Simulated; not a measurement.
**GaHO (triplet): PBE, revPBE, r2SCAN, PBE0, B3LYP, wB97M-V over vertical spin and charge gaps, cc-pVTZ**

How well do these functionals follow the top wave-function level for GaHO (triplet) over vertical spin and charge gaps?

The runs use an electronic-structure code, Gaussian basis; cc-pVTZ, all electrons in the functionals.

Plan: PBE, revPBE, r2SCAN, PBE0, B3LYP, wB97M-V, at charge 0, triplet; charge 0, singlet; charge 0, quintet; charge 1, doublet; charge 1, quartet (not every functional at every point).

12 further runs of the same task are left out: 8 for a known fault of the program, 4 set aside as unsound or not needed.

### 1 The geometry

The geometry is a PBE0/def2-TZVP stationary point (not a proven minimum). No spin-orbit coupling is included. The filled d shell of Ga may be among the frozen orbitals whatever the setting's name suggests; the logs give the count.

3 atoms, charge 0, spin multiplicity 3.

Atoms are counted from 1 here; the program's logs count them from 0.

Bond lengths: O1–Ga2 1.837 Å, Ga2–H3 1.606 Å. Angles: O1–Ga2–H3 111.2°.

No dispersion term is added; wB97M-V holds VV10 nonlocal correlation. B3LYP takes the VWN-RPA correlation.

The geometry shown and the zero of energy belong to the point charge 0, triplet. The yardstick, UCCSDT(Q), and other wave-function levels (R restricted, U unrestricted, valence and pair active spaces) come from earlier runs.

### 2 PBE, charge 0, triplet

in.yaml

```yaml
crystal:
  periodic: [false, false, false]
  atoms:
    - {symbol: O, position_ang: [0.000000, 0.086163, 1.502239]}
    - {symbol: Ga, position_ang: [0.000000, -0.040211, -0.330094]}
    - {symbol: H, position_ang: [0.000000, 1.413842, -1.011723]}
basis:
  gaussian: {orbitals: cc-pVTZ}
magnetization: {spin_polarized: true, initial_magnetization: 2}
hamiltonian: {xc: {name: PBE}}
output: {orbitals: {seedname: orbitals}}
```

Command:

```console
$ dft run in.yaml --threads 1 --pin off --events-out ev --progress --plain --max-ram 4096MiB --backend cpu
```

Output (excerpt; [...] marks lines left out):

```text
Functional definition: PBE
  name "PBE"
  cite "Perdew, Burke & Ernzerhof, Phys. Rev. Lett. 77, 3865 (1996) doi:10.1103/PhysRevLett.77.3865"
  parent pbe
[...]
590 factors; their error is unknown
[...]
mean field -54429.86010883 eV, -2000.2604651153 hartree, gradient 1.1e-5 eV, S^2 2.005288; 7 other end points of the search recorded, 0 dependent functions left out
reference -54429.86014376 eV, -2000.2604663990 hartree; 21, 19 occupied and 66, 68 virtual orbitals, 590 factors
Total energy: -54429.86014376 eV, -2000.2604663990 hartree
```

It took 4.7 s on 1 thread of AMD EPYC 7R13, shared host.

From the report: ⟨S²⟩ of the determinant 2.005 (pure triplet: 2.00).

### 3 PBE, charge 0, singlet

in.yaml: that of step 2 with these lines changed.

```diff
@@ -8,3 +8,3 @@
   gaussian: {orbitals: cc-pVTZ}
-magnetization: {spin_polarized: true, initial_magnetization: 2}
+magnetization: {spin_polarized: true, initial_magnetization: 0}
 hamiltonian: {xc: {name: PBE}}
```

Launched as before.

Output (excerpt; [...] marks lines left out):

```text
Functional definition: PBE
  name "PBE"
  cite "Perdew, Burke & Ernzerhof, Phys. Rev. Lett. 77, 3865 (1996) doi:10.1103/PhysRevLett.77.3865"
  parent pbe
[...]
590 factors; their error is unknown
[...]
mean field -54430.78588881 eV, -2000.2944869021 hartree, gradient 2.2e-5 eV, S^2 0.143163; 13 other end points of the search recorded, 0 dependent functions left out
reference -54430.78592273 eV, -2000.2944881486 hartree; 20, 20 occupied and 67, 67 virtual orbitals, 590 factors
Total energy: -54430.78592273 eV, -2000.2944881486 hartree
```

Run time: 11 s. Hardware: 1 thread of AMD EPYC 7R13, shared host.

From the report: ⟨S²⟩ of the determinant 0.143 (pure singlet: 0.00).

From charge 0, triplet: -89.3 kJ/mol.

### 4 PBE, charge 0, quintet

in.yaml: that of step 3 with these lines changed.

```diff
@@ -8,3 +8,3 @@
   gaussian: {orbitals: cc-pVTZ}
-magnetization: {spin_polarized: true, initial_magnetization: 0}
+magnetization: {spin_polarized: true, initial_magnetization: 4}
 hamiltonian: {xc: {name: PBE}}
```

Launched as before.

Output (excerpt; [...] marks lines left out):

```text
Functional definition: PBE
  name "PBE"
  cite "Perdew, Burke & Ernzerhof, Phys. Rev. Lett. 77, 3865 (1996) doi:10.1103/PhysRevLett.77.3865"
  parent pbe
[...]
590 factors; their error is unknown
[...]
mean field -54424.95025719 eV, -2000.0800313954 hartree, gradient 1.7e-5 eV, S^2 6.007985; 7 other end points of the search recorded, 0 dependent functions left out
reference -54424.95029566 eV, -2000.0800328091 hartree; 22, 18 occupied and 65, 69 virtual orbitals, 590 factors
Total energy: -54424.95029566 eV, -2000.0800328091 hartree
```

Run time: 4.6 s. Hardware: 1 thread of AMD EPYC 7R13, shared host.

From the report: ⟨S²⟩ of the determinant 6.008 (pure quintet: 6.00).

From charge 0, triplet: +473.7 kJ/mol.

### 5 PBE, charge 1, doublet

in.yaml: that of step 4 with these lines changed.

```diff
@@ -8,3 +8,4 @@
   gaussian: {orbitals: cc-pVTZ}
-magnetization: {spin_polarized: true, initial_magnetization: 4}
+total_charge: 1
+magnetization: {spin_polarized: true, initial_magnetization: 1}
 hamiltonian: {xc: {name: PBE}}
```

Launched as before.

Output (excerpt; [...] marks lines left out):

```text
Functional definition: PBE
  name "PBE"
  cite "Perdew, Burke & Ernzerhof, Phys. Rev. Lett. 77, 3865 (1996) doi:10.1103/PhysRevLett.77.3865"
  parent pbe
[...]
590 factors; their error is unknown
[...]
mean field -54421.15007148 eV, -1999.9403771467 hartree, gradient 3.7e-6 eV, S^2 0.764620; 5 other end points of the search recorded, 0 dependent functions left out
reference -54421.15010937 eV, -1999.9403785389 hartree; 20, 19 occupied and 67, 68 virtual orbitals, 590 factors
Total energy: -54421.15010937 eV, -1999.9403785389 hartree
```

Wall time 7 s (1 thread of AMD EPYC 7R13, shared host); peak memory 0.26 GiB.

From the report: ⟨S²⟩ of the determinant 0.765 (pure doublet: 0.75).

From charge 0, triplet: +840.4 kJ/mol.

### 6 PBE, charge 1, quartet

in.yaml: that of step 5 with these lines changed.

```diff
@@ -9,3 +9,3 @@
 total_charge: 1
-magnetization: {spin_polarized: true, initial_magnetization: 1}
+magnetization: {spin_polarized: true, initial_magnetization: 3}
 hamiltonian: {xc: {name: PBE}}
```

The command is unchanged.

Output (excerpt; [...] marks lines left out):

```text
Functional definition: PBE
  name "PBE"
  cite "Perdew, Burke & Ernzerhof, Phys. Rev. Lett. 77, 3865 (1996) doi:10.1103/PhysRevLett.77.3865"
  parent pbe
[...]
590 factors; their error is unknown
[...]
mean field -54418.74135041 eV, -1999.8518582799 hartree, gradient 6.4e-6 eV, S^2 3.760083; 7 other end points of the search recorded, 0 dependent functions left out
reference -54418.74138811 eV, -1999.8518596653 hartree; 21, 18 occupied and 66, 69 virtual orbitals, 590 factors
Total energy: -54418.74138811 eV, -1999.8518596653 hartree
```

Run time: 6 s. Hardware: 1 thread of AMD EPYC 7R13, shared host; peak memory 0.26 GiB.

From the report: ⟨S²⟩ of the determinant 3.760 (pure quartet: 3.75).

From charge 0, triplet: +1072.8 kJ/mol.

### 7 revPBE, charge 0, triplet

in.yaml: that of step 6 with these lines changed.

```diff
@@ -8,5 +8,3 @@
   gaussian: {orbitals: cc-pVTZ}
-total_charge: 1
-magnetization: {spin_polarized: true, initial_magnetization: 3}
-hamiltonian: {xc: {name: PBE}}
-output: {orbitals: {seedname: orbitals}}
+magnetization: {spin_polarized: true, initial_magnetization: 2}
+hamiltonian: {xc: {name: revPBE}}
```

Launched as before.

Output (excerpt; [...] marks lines left out):

```text
Functional definition: revPBE
  name "revPBE"
  cite "Zhang & Yang, Phys. Rev. Lett. 80, 890 (1998) doi:10.1103/PhysRevLett.80.890"
  cite "Perdew, Burke & Ernzerhof, Phys. Rev. Lett. 77, 3865 (1996) doi:10.1103/PhysRevLett.77.3865"
[...]
590 factors; their error is unknown
[...]
mean field -54435.61458327 eV, -2000.4719381502 hartree, gradient 3.0e-6 eV, S^2 2.005600; 7 other end points of the search recorded, 0 dependent functions left out
reference -54435.61462672 eV, -2000.4719397473 hartree; 21, 19 occupied and 66, 68 virtual orbitals, 590 factors
Total energy: -54435.61462672 eV, -2000.4719397473 hartree
```

Run time: 5.5 s. Hardware: 1 thread of AMD EPYC 7R13, shared host.

From the report: ⟨S²⟩ of the determinant 2.006 (pure triplet: 2.00).

### 8 revPBE, charge 0, quintet

in.yaml: that of step 7 with these lines changed.

```diff
@@ -8,3 +8,3 @@
   gaussian: {orbitals: cc-pVTZ}
-magnetization: {spin_polarized: true, initial_magnetization: 2}
+magnetization: {spin_polarized: true, initial_magnetization: 4}
 hamiltonian: {xc: {name: revPBE}}
```

Same command.

Output (excerpt; [...] marks lines left out):

```text
Functional definition: revPBE
  name "revPBE"
  cite "Zhang & Yang, Phys. Rev. Lett. 80, 890 (1998) doi:10.1103/PhysRevLett.80.890"
  cite "Perdew, Burke & Ernzerhof, Phys. Rev. Lett. 77, 3865 (1996) doi:10.1103/PhysRevLett.77.3865"
[...]
590 factors; their error is unknown
[...]
mean field -54430.73956148 eV, -2000.2927844038 hartree, gradient 3.5e-6 eV, S^2 6.008338; 7 other end points of the search recorded, 0 dependent functions left out
reference -54430.73960930 eV, -2000.2927861612 hartree; 22, 18 occupied and 65, 69 virtual orbitals, 590 factors
Total energy: -54430.73960930 eV, -2000.2927861612 hartree
```

It took 4.7 s on 1 thread of AMD EPYC 7R13, shared host; peak memory 0.26 GiB.

From the report: ⟨S²⟩ of the determinant 6.008 (pure quintet: 6.00).

From charge 0, triplet: +470.4 kJ/mol.

### 9 r2SCAN, charge 0, triplet

in.yaml: that of step 8 with these lines changed.

```diff
@@ -8,3 +8,4 @@
   gaussian: {orbitals: cc-pVTZ}
-magnetization: {spin_polarized: true, initial_magnetization: 4}
-hamiltonian: {xc: {name: revPBE}}
+magnetization: {spin_polarized: true, initial_magnetization: 2}
+hamiltonian: {xc: {name: r2SCAN}}
+output: {forces: true}
```

Launched as before.

Output:

```text
Functional definition: r2SCAN
  name "r2SCAN"
  cite "Furness, Kaplan, Ning, Perdew & Sun, J. Phys. Chem. Lett. 11, 8208 (2020) doi:10.1021/acs.jpclett.0c02405"
  cite "Furness, Kaplan, Ning, Perdew & Sun, J. Phys. Chem. Lett. 11, 9248 (2020) doi:10.1021/acs.jpclett.0c03077"
  parent r2scan
  parameter k0 = 0.174
  parameter k1 = 0.065
  parameter a1 = 4.9479
  exchange = r2scan_x(k0 = k0, k1 = k1, a1 = a1)
  correlation = r2scan_c
590 factors; their error is unknown
mean field evaluation 1: about -54433.1394 eV, gradient 3.8e1 eV
mean field evaluation 2: about -54327.8716 eV, gradient 1.2e2 eV
mean field evaluation 4: about -54438.0284 eV, gradient 1.3e1 eV
mean field evaluation 8: about -54438.8229 eV, gradient 2.5e-1 eV
mean field evaluation 16: about -54438.8118 eV, gradient 1.3e-3 eV
mean field evaluation 32: about -54437.8930 eV, gradient 9.6e0 eV
mean field -54438.81175622 eV, -2000.5894320892 hartree, gradient 1.2e-5 eV, S^2 2.011063; 3 other end points of the search recorded, 0 dependent functions left out
the calculation of the forces begins
reference -54438.81177106 eV, -2000.5894326347 hartree; 21, 19 occupied and 66, 68 virtual orbitals, 590 factors
Total energy: -54438.81177106 eV, -2000.5894326347 hartree
Atom 0 at     0.000000     0.086163     1.502239 Å, force     0.000000     0.021286    -0.122893 eV/Å
Atom 1 at     0.000000    -0.040211    -0.330094 Å, force     0.000000     0.017055     0.067416 eV/Å
Atom 2 at     0.000000     1.413842    -1.011723 Å, force     0.000000    -0.038341     0.055477 eV/Å
Dipole moment:     0.000000    -0.109299    -0.361241 e Å
```

Wall time 8 s (1 thread of AMD EPYC 7R13, shared host).

From the report: ⟨S²⟩ of the determinant 2.011 (pure triplet: 2.00).

### 10 r2SCAN, charge 0, singlet

in.yaml: that of step 9 with these lines changed.

```diff
@@ -8,3 +8,3 @@
   gaussian: {orbitals: cc-pVTZ}
-magnetization: {spin_polarized: true, initial_magnetization: 2}
+magnetization: {spin_polarized: true, initial_magnetization: 0}
 hamiltonian: {xc: {name: r2SCAN}}
```

The command is unchanged.

Output:

```text
Functional definition: r2SCAN
  name "r2SCAN"
  cite "Furness, Kaplan, Ning, Perdew & Sun, J. Phys. Chem. Lett. 11, 8208 (2020) doi:10.1021/acs.jpclett.0c02405"
  cite "Furness, Kaplan, Ning, Perdew & Sun, J. Phys. Chem. Lett. 11, 9248 (2020) doi:10.1021/acs.jpclett.0c03077"
  parent r2scan
  parameter k0 = 0.174
  parameter k1 = 0.065
  parameter a1 = 4.9479
  exchange = r2scan_x(k0 = k0, k1 = k1, a1 = a1)
  correlation = r2scan_c
590 factors; their error is unknown
mean field evaluation 1: about -54424.4083 eV, gradient 5.8e1 eV
mean field evaluation 2: about -54228.3853 eV, gradient 1.4e2 eV
mean field evaluation 4: about -54407.6191 eV, gradient 7.4e1 eV
mean field evaluation 8: about -54439.1755 eV, gradient 3.5e0 eV
mean field evaluation 16: about -54439.2204 eV, gradient 3.2e-3 eV
mean field evaluation 32: about -54439.3808 eV, gradient 2.2e-5 eV
mean field evaluation 64: about -54439.2371 eV, gradient 3.4e0 eV
mean field -54439.38082174 eV, -2000.6103448614 hartree, gradient 3.0e-5 eV, S^2 0.530915; 7 other end points of the search recorded, 0 dependent functions left out
the calculation of the forces begins
reference -54439.38083695 eV, -2000.6103454201 hartree; 20, 20 occupied and 67, 67 virtual orbitals, 590 factors
Total energy: -54439.38083695 eV, -2000.6103454201 hartree
Atom 0 at     0.000000     0.086163     1.502239 Å, force     0.000000    -0.661099    -2.608149 eV/Å
Atom 1 at     0.000000    -0.040211    -0.330094 Å, force     0.000000     1.359112     2.887343 eV/Å
Atom 2 at     0.000000     1.413842    -1.011723 Å, force     0.000000    -0.698013    -0.279194 eV/Å
Dipole moment:     0.000000    -0.100654    -0.715942 e Å
```

Run time: 17 s. Hardware: 1 thread of AMD EPYC 7R13, shared host.

From the report: ⟨S²⟩ of the determinant 0.531 (pure singlet: 0.00). The determinant is far from a pure spin state, so its energy mixes those of several spin states (harmless only where they are near-degenerate, as at dissociation).

From charge 0, triplet: -54.9 kJ/mol.

### 11 r2SCAN, charge 0, quintet

in.yaml: that of step 10 with these lines changed.

```diff
@@ -8,4 +8,3 @@
   gaussian: {orbitals: cc-pVTZ}
-magnetization: {spin_polarized: true, initial_magnetization: 0}
+magnetization: {spin_polarized: true, initial_magnetization: 4}
 hamiltonian: {xc: {name: r2SCAN}}
-output: {forces: true}
```

Launched as before.

Output (excerpt; [...] marks lines left out):

```text
Functional definition: r2SCAN
  name "r2SCAN"
  cite "Furness, Kaplan, Ning, Perdew & Sun, J. Phys. Chem. Lett. 11, 8208 (2020) doi:10.1021/acs.jpclett.0c02405"
  cite "Furness, Kaplan, Ning, Perdew & Sun, J. Phys. Chem. Lett. 11, 9248 (2020) doi:10.1021/acs.jpclett.0c03077"
  parent r2scan
[...]
590 factors; their error is unknown
[...]
mean field -54434.00876682 eV, -2000.4129254843 hartree, gradient 5.1e-6 eV, S^2 6.017378; 4 other end points of the search recorded, 0 dependent functions left out
reference -54434.00878217 eV, -2000.4129260485 hartree; 22, 18 occupied and 65, 69 virtual orbitals, 590 factors
Total energy: -54434.00878217 eV, -2000.4129260485 hartree
```

It took 9.5 s on 1 thread of AMD EPYC 7R13, shared host.

From the report: ⟨S²⟩ of the determinant 6.017 (pure quintet: 6.00).

From charge 0, triplet: +463.4 kJ/mol.

### 12 r2SCAN, charge 1, doublet

in.yaml: that of step 11 with these lines changed.

```diff
@@ -8,3 +8,4 @@
   gaussian: {orbitals: cc-pVTZ}
-magnetization: {spin_polarized: true, initial_magnetization: 4}
+total_charge: 1
+magnetization: {spin_polarized: true, initial_magnetization: 1}
 hamiltonian: {xc: {name: r2SCAN}}
```

The command is unchanged.

Output (excerpt; [...] marks lines left out):

```text
Functional definition: r2SCAN
  name "r2SCAN"
  cite "Furness, Kaplan, Ning, Perdew & Sun, J. Phys. Chem. Lett. 11, 8208 (2020) doi:10.1021/acs.jpclett.0c02405"
  cite "Furness, Kaplan, Ning, Perdew & Sun, J. Phys. Chem. Lett. 11, 9248 (2020) doi:10.1021/acs.jpclett.0c03077"
  parent r2scan
[...]
590 factors; their error is unknown
[...]
mean field -54429.85890960 eV, -2000.2604210443 hartree, gradient 5.6e-7 eV, S^2 0.776323; 4 other end points of the search recorded, 0 dependent functions left out
reference -54429.85892479 eV, -2000.2604216027 hartree; 20, 19 occupied and 67, 68 virtual orbitals, 590 factors
Total energy: -54429.85892479 eV, -2000.2604216027 hartree
```

It took 19 s on 1 thread of AMD EPYC 7R13, shared host; peak memory 0.26 GiB.

From the report: ⟨S²⟩ of the determinant 0.776 (pure doublet: 0.75).

From charge 0, triplet: +863.8 kJ/mol.

### 13 r2SCAN, charge 1, quartet

in.yaml: that of step 12 with these lines changed.

```diff
@@ -9,3 +9,3 @@
 total_charge: 1
-magnetization: {spin_polarized: true, initial_magnetization: 1}
+magnetization: {spin_polarized: true, initial_magnetization: 3}
 hamiltonian: {xc: {name: r2SCAN}}
```

Launched as before.

Output (excerpt; [...] marks lines left out):

```text
Functional definition: r2SCAN
  name "r2SCAN"
  cite "Furness, Kaplan, Ning, Perdew & Sun, J. Phys. Chem. Lett. 11, 8208 (2020) doi:10.1021/acs.jpclett.0c02405"
  cite "Furness, Kaplan, Ning, Perdew & Sun, J. Phys. Chem. Lett. 11, 9248 (2020) doi:10.1021/acs.jpclett.0c03077"
  parent r2scan
[...]
590 factors; their error is unknown
[...]
mean field -54427.68764548 eV, -2000.1806285598 hartree, gradient 5.1e-6 eV, S^2 3.772350; 4 other end points of the search recorded, 0 dependent functions left out
reference -54427.68765981 eV, -2000.1806290863 hartree; 21, 18 occupied and 66, 69 virtual orbitals, 590 factors
Total energy: -54427.68765981 eV, -2000.1806290863 hartree
```

It took 12 s on 1 thread of AMD EPYC 7R13, shared host; peak memory 0.26 GiB.

From the report: ⟨S²⟩ of the determinant 3.772 (pure quartet: 3.75).

From charge 0, triplet: +1073.3 kJ/mol.

### 14 PBE0, charge 0, triplet

in.yaml: that of step 13 with these lines changed.

```diff
@@ -8,4 +8,4 @@
   gaussian: {orbitals: cc-pVTZ}
-total_charge: 1
-magnetization: {spin_polarized: true, initial_magnetization: 3}
-hamiltonian: {xc: {name: r2SCAN}}
+magnetization: {spin_polarized: true, initial_magnetization: 2}
+hamiltonian: {xc: {name: PBE0}}
+output: {forces: true, orbitals: {seedname: orbitals}}
```

The command is unchanged.

Output (excerpt; [...] marks lines left out):

```text
Functional definition: PBE0
  name "PBE0"
  cite "Adamo & Barone, J. Chem. Phys. 110, 6158 (1999) doi:10.1063/1.478522"
  cite "Perdew, Burke & Ernzerhof, Phys. Rev. Lett. 77, 3865 (1996) doi:10.1103/PhysRevLett.77.3865"
  parent pbe
[...]
627 factors; their error is unknown
[...]
mean field -54430.93066433 eV, -2000.2998073044 hartree, gradient 2.9e-6 eV, S^2 2.008070; 3 other end points of the search recorded, 0 dependent functions left out
[...]
reference -54430.93069077 eV, -2000.2998082760 hartree; 21, 19 occupied and 66, 68 virtual orbitals, 627 factors
Total energy: -54430.93069077 eV, -2000.2998082760 hartree
Atom 0 at     0.000000     0.086163     1.502239 Å, force    -0.000000    -0.005992    -0.045950 eV/Å
Atom 1 at     0.000000    -0.040211    -0.330094 Å, force     0.000000     0.020205     0.042844 eV/Å
Atom 2 at     0.000000     1.413842    -1.011723 Å, force     0.000000    -0.014213     0.003106 eV/Å
Dipole moment:     0.000000    -0.108771    -0.379216 e Å
```

Wall time 4.4 s (1 thread of AMD EPYC 7R13, shared host); peak memory 0.26 GiB.

From the report: ⟨S²⟩ of the determinant 2.008 (pure triplet: 2.00).

### 15 PBE0, charge 0, singlet

in.yaml: that of step 14 with these lines changed.

```diff
@@ -8,3 +8,3 @@
   gaussian: {orbitals: cc-pVTZ}
-magnetization: {spin_polarized: true, initial_magnetization: 2}
+magnetization: {spin_polarized: true, initial_magnetization: 0}
 hamiltonian: {xc: {name: PBE0}}
```

Launched as before.

Output (excerpt; [...] marks lines left out):

```text
Functional definition: PBE0
  name "PBE0"
  cite "Adamo & Barone, J. Chem. Phys. 110, 6158 (1999) doi:10.1063/1.478522"
  cite "Perdew, Burke & Ernzerhof, Phys. Rev. Lett. 77, 3865 (1996) doi:10.1103/PhysRevLett.77.3865"
  parent pbe
[...]
627 factors; their error is unknown
[...]
mean field -54431.41903048 eV, -2000.3177544293 hartree, gradient 1.6e-5 eV, S^2 0.593743; 6 other end points of the search recorded, 0 dependent functions left out
[...]
reference -54431.41905717 eV, -2000.3177554101 hartree; 20, 20 occupied and 67, 67 virtual orbitals, 627 factors
Total energy: -54431.41905717 eV, -2000.3177554101 hartree
Atom 0 at     0.000000     0.086163     1.502239 Å, force    -0.000000    -0.609771    -2.396534 eV/Å
Atom 1 at     0.000000    -0.040211    -0.330094 Å, force     0.000000     1.202883     2.678615 eV/Å
Atom 2 at     0.000000     1.413842    -1.011723 Å, force    -0.000000    -0.593113    -0.282081 eV/Å
Dipole moment:     0.000000    -0.098584    -0.714219 e Å
```

Wall time 10 s (1 thread of AMD EPYC 7R13, shared host).

From the report: ⟨S²⟩ of the determinant 0.594 (pure singlet: 0.00). The determinant is far from a pure spin state, so its energy mixes those of several spin states (harmless only where they are near-degenerate, as at dissociation).

From charge 0, triplet: -47.1 kJ/mol.

(Part 1 of 3 ends here.)
